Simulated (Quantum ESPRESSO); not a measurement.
# TePb2S (P4/mmm) in Quantum ESPRESSO: reference runs, part 2 of 2

Quantum ESPRESSO 7.5. Earlier steps stand in the parts before.

## Step 3: Single point, PBEsol (atoms moved at random, drawn with an rms of 0.05 Å)

Input file pw.in:

```
&CONTROL
  calculation = 'scf'
  prefix = 'pwscf'
  outdir = './tmp'
  pseudo_dir = './pseudo'
  tprnfor = .true.
  tstress = .true.
  disk_io = 'nowf'
/
&SYSTEM
  ibrav = 0
  nat = 4
  ntyp = 3
  ecutwfc = 45
  ecutrho = 360
  nbnd = 28
  occupations = 'smearing'
  smearing = 'fd'
  degauss = 0.00367493
/
&ELECTRONS
  conv_thr = 8d-10
  electron_maxstep = 120
  mixing_beta = 0.5
/
ATOMIC_SPECIES
Pb   207.2000 pb_pbesol_v1.uspp.F.UPF
Te   127.6000 te_pbesol_v1.uspp.F.UPF
S     32.0600 s_pbesol_v1.4.uspp.F.UPF
CELL_PARAMETERS angstrom
   4.4744940000    0.0000000000    0.0000000000
   0.0000000000    4.4744940000    0.0000000000
   0.0000000000    0.0000000000    6.3508530000
ATOMIC_POSITIONS crystal
Pb     0.4977970000    0.4952540000    0.4938280000
Pb     0.0090620000    0.0011280000    0.0070480000
Te     0.5048230000    0.4948400000   -0.0057800000
S     -0.0049210000   -0.0034590000    0.5020370000
K_POINTS automatic
6 6 4 0 0 0
```

Potentials or basis: GBRV 1.5 PBEsol.

The run is started by

```bash
OMP_NUM_THREADS=1 mpirun -n 2 pw.x -nk 2 -in pw.in > pw.out
```

pw.out:

```text
This program is part of the open-source Quantum ESPRESSO suite
     for quantum simulation of materials; please cite
[... 7 lines left out ...]
     a serial algorithm will be used

     G-vector sticks info
     --------------------
     sticks:   dense  smooth     PW     G-vecs:    dense   smooth      PW
     Sum        2053    1033    293                99045    35003    5535

     Using Slab Decomposition

     bravais-lattice index     =            0
     lattice parameter (alat)  =       8.4556  a.u.
     unit-cell volume          =     858.0578 (a.u.)^3
     number of atoms/cell      =            4
     number of atomic types    =            3
     number of electrons       =        40.00
     number of Kohn-Sham states=           28
     kinetic-energy cutoff     =      45.0000  Ry
     charge density cutoff     =     360.0000  Ry
     scf convergence threshold =      8.0E-10
     mixing beta               =       0.5000
     number of iterations used =            8  plain     mixing
     Exchange-correlation= SLA  PW   PSX  PSC
                           (   1   4  10   8   0   0   0)

     celldm(1)=   8.455568  celldm(2)=   0.000000  celldm(3)=   0.000000
     celldm(4)=   0.000000  celldm(5)=   0.000000  celldm(6)=   0.000000

     crystal axes: (cart. coord. in units of alat)
               a(1) = (   1.000000   0.000000   0.000000 )
               a(2) = (   0.000000   1.000000   0.000000 )
               a(3) = (   0.000000   0.000000   1.419346 )

     reciprocal axes: (cart. coord. in units 2 pi/alat)
               b(1) = (  1.000000  0.000000  0.000000 )
               b(2) = (  0.000000  1.000000  0.000000 )
               b(3) = (  0.000000  0.000000  0.704550 )

     PseudoPot. # 1 for Pb read from file:
     pb_pbesol_v1.uspp.F.UPF
     Pseudo is Ultrasoft + core correction, Zval = 14.0
     Generated by new atomic code, or converted to UPF format
     Using radial grid of  899 points,  6 beta functions with:
                l(1) =   0
                l(2) =   0
                l(3) =   1
                l(4) =   1
                l(5) =   2
                l(6) =   2
     Q(r) pseudized with  6 coefficients,  rinner =    1.000   1.000   1.000
[... 126 lines left out ...]

     Check: negative core charge=   -0.000001

     Initial potential from superposition of free atoms

     starting charge      39.9955, renormalised to      40.0000

     negative rho (up, down):  3.152E-02 0.000E+00
     Starting wfcs are   26 randomized atomic wfcs +    2 random wfcs

     Self-consistent Calculation

     iteration #  1     ecut=    45.00 Ry     beta= 0.50
     Davidson diagonalization with overlap
     ethr =  1.00E-02,  avg # of iterations =  4.3

     Threshold (ethr) on eigenvalues was too large:
     Diagonalizing with lowered threshold

     Davidson diagonalization with overlap
     ethr =  4.91E-04,  avg # of iterations =  1.3

     negative rho (up, down):  3.000E-02 0.000E+00
[... 85 lines left out ...]
     iteration # 11     ecut=    45.00 Ry     beta= 0.50
     Davidson diagonalization with overlap
     ethr =  1.73E-11,  avg # of iterations =  5.6

     negative rho (up, down):  3.042E-02 0.000E+00

     End of self-consistent calculation

          k = 0.0000 0.0000 0.0000 (  4341 PWs)   bands (ev):

    -9.8111  -9.7463  -9.7432  -9.7431  -9.7198  -9.7043  -9.7042  -9.7037
    -9.6700  -9.6698  -5.3592  -3.9651  -0.3719   1.0830   2.5662   4.2049
     4.2059   5.4776   5.4800   5.5040  10.5004  11.0512  11.2339  11.2391
    12.3254  12.3309  12.9587  13.2568
[... 192 lines left out ...]
    -9.8044  -9.7651  -9.7493  -9.7493  -9.7430  -9.7110  -9.6767  -9.6766
    -9.6747  -9.6642  -4.2556  -3.4388  -0.7277  -0.5466   2.6532   2.6554
     3.9678   3.9690   5.0652   5.1101  10.1378  10.7052  10.7271  10.9733
    12.0885  12.0900  13.5182  13.5208

          k =-0.5000-0.5000-0.3523 (  4400 PWs)   bands (ev):

    -9.7763  -9.7668  -9.7606  -9.7463  -9.7463  -9.7110  -9.6802  -9.6801
    -9.6761  -9.6641  -4.2317  -3.3593  -0.9075  -0.9066   2.9138   2.9155
     3.5955   3.5968   6.1037   6.6824   8.7514   8.8114  10.8423  10.8430
    12.8235  12.8250  13.9481  13.9494
[... 171 lines left out ...]
    -9.7867  -9.7470  -9.7461  -9.7349  -9.7287  -9.7243  -9.6956  -9.6805
    -9.6776  -9.6725  -4.6480  -3.8947  -1.1733  -0.6085   3.8172   4.2490
     4.8954   5.3440   5.8967   6.3623   8.4155   8.8470   9.7870  10.3131
    10.7963  11.4341  12.6906  14.1148

          k =-0.3333-0.1667-0.1761 (  4382 PWs)   bands (ev):

    -9.7868  -9.7470  -9.7460  -9.7350  -9.7286  -9.7243  -9.6956  -9.6804
    -9.6776  -9.6727  -4.6485  -3.8936  -1.1778  -0.6043   3.8172   4.2497
     4.8953   5.3397   5.9007   6.3622   8.4178   8.8391   9.7874  10.3162
    10.8005  11.4328  12.6940  14.1136
[... 136 lines left out ...]
    -9.7709  -9.7655  -9.7532  -9.7468  -9.7418  -9.7156  -9.6805  -9.6800
    -9.6777  -9.6682  -4.2938  -3.4962  -1.1379  -1.0593   3.4232   3.5778
     3.9462   4.0962   6.0796   6.6255   8.4569   8.6392  10.4813  10.6609
    11.9196  12.3119  13.9970  14.0199

     the Fermi energy is     7.0800 ev

!    total energy              =    -378.32655345 Ry
     estimated scf accuracy    <          4.9E-11 Ry
     smearing contrib. (-TS)   =      -0.00010315 Ry
     internal energy E=F+TS    =    -378.32645030 Ry

     The total energy is F=E-TS. E is the sum of the following terms:
     one-electron contribution =     -90.65246234 Ry
     hartree contribution      =      69.22115113 Ry
     xc contribution           =    -148.65213011 Ry
     ewald contribution        =    -208.24300898 Ry

     convergence has been achieved in  11 iterations

     negative rho (up, down):  3.042E-02 0.000E+00

     Forces acting on atoms (cartesian axes, Ry/au):

     atom    1 type  1   force =     0.00078430   -0.00001097    0.00317089
     atom    2 type  1   force =    -0.00201539   -0.00184920    0.00179090
     atom    3 type  2   force =     0.00061116    0.00149695   -0.00042571
     atom    4 type  3   force =     0.00061994    0.00036322   -0.00453608

     Total force =     0.006727     Total SCF correction =     0.000019

     Computing stress (Cartesian axis) and pressure

     negative rho (up, down):  3.042E-02 0.000E+00
          total   stress  (Ry/bohr**3)                   (kbar)     P=      -28.48
  -0.00019779   0.00000088   0.00000099          -29.10        0.13        0.15
   0.00000088  -0.00019740   0.00000058            0.13      -29.04        0.09
   0.00000099   0.00000058  -0.00018557            0.15        0.09      -27.30

=------------------------------------------------------------------------------=
   JOB DONE.
=------------------------------------------------------------------------------=
```

Run time: 86 s. Hardware: 2 MPI ranks of Intel Xeon Platinum 8488C (Sapphire Rapids), shared host; peak memory 0.62 GiB.

Results:

| Item | Value |
| --- | --- |
| Free energy | -5147.3950 eV |
| Pressure | -2.8 GPa |
| Largest force | 0.118 eV/Å |
| Band gap on the k mesh | 0.15 eV, direct |

Forces in eV/Å, atoms in the order of the input:
```
Pb   0.020  0.000  0.082
Pb  -0.052 -0.048  0.046
Te   0.016  0.038 -0.011
S    0.016  0.009 -0.117
```

Levels at points of the mesh, in eV from the valence-band top:
| k point | band 17 | band 18 | band 19 | band 20 | band 21 | band 22 | band 23 | band 24 |
| --- | --- | --- | --- | --- | --- | --- | --- | --- |
| (0.00, 0.00, 0.00) | -2.80 | -1.52 | -1.52 | -1.50 | 3.50 | 4.05 | 4.23 | 4.24 |
| (0.00, 0.00, -0.50) | -2.11 | -2.10 | -1.55 | -1.38 | 2.08 | 2.63 | 3.94 | 4.02 |
| (0.00, -0.50, 0.00) | -1.39 | -1.12 | -0.88 | -0.52 | 1.41 | 1.52 | 1.63 | 2.37 |
| (0.00, -0.50, -0.50) | -1.12 | -0.95 | -0.15 | 0.00 | 0.15 | 0.91 | 1.26 | 1.31 |
| (-0.50, -0.50, 0.00) | -2.99 | -2.75 | -2.75 | -2.58 | 3.53 | 3.55 | 4.46 | 4.55 |
| (-0.50, -0.50, -0.50) | -3.41 | -3.41 | -0.90 | -0.32 | 1.75 | 1.81 | 3.84 | 3.84 |
| (-0.50, 0.00, 0.00) | -1.38 | -1.12 | -0.88 | -0.52 | 1.41 | 1.52 | 1.63 | 2.37 |
| (-0.50, 0.00, 0.50) | -1.12 | -0.95 | -0.15 | 0.00 | 0.15 | 0.92 | 1.26 | 1.30 |

Caveat: spin-orbit coupling is left out, which as a rule narrows the gap of such compounds by several tenths of an eV.
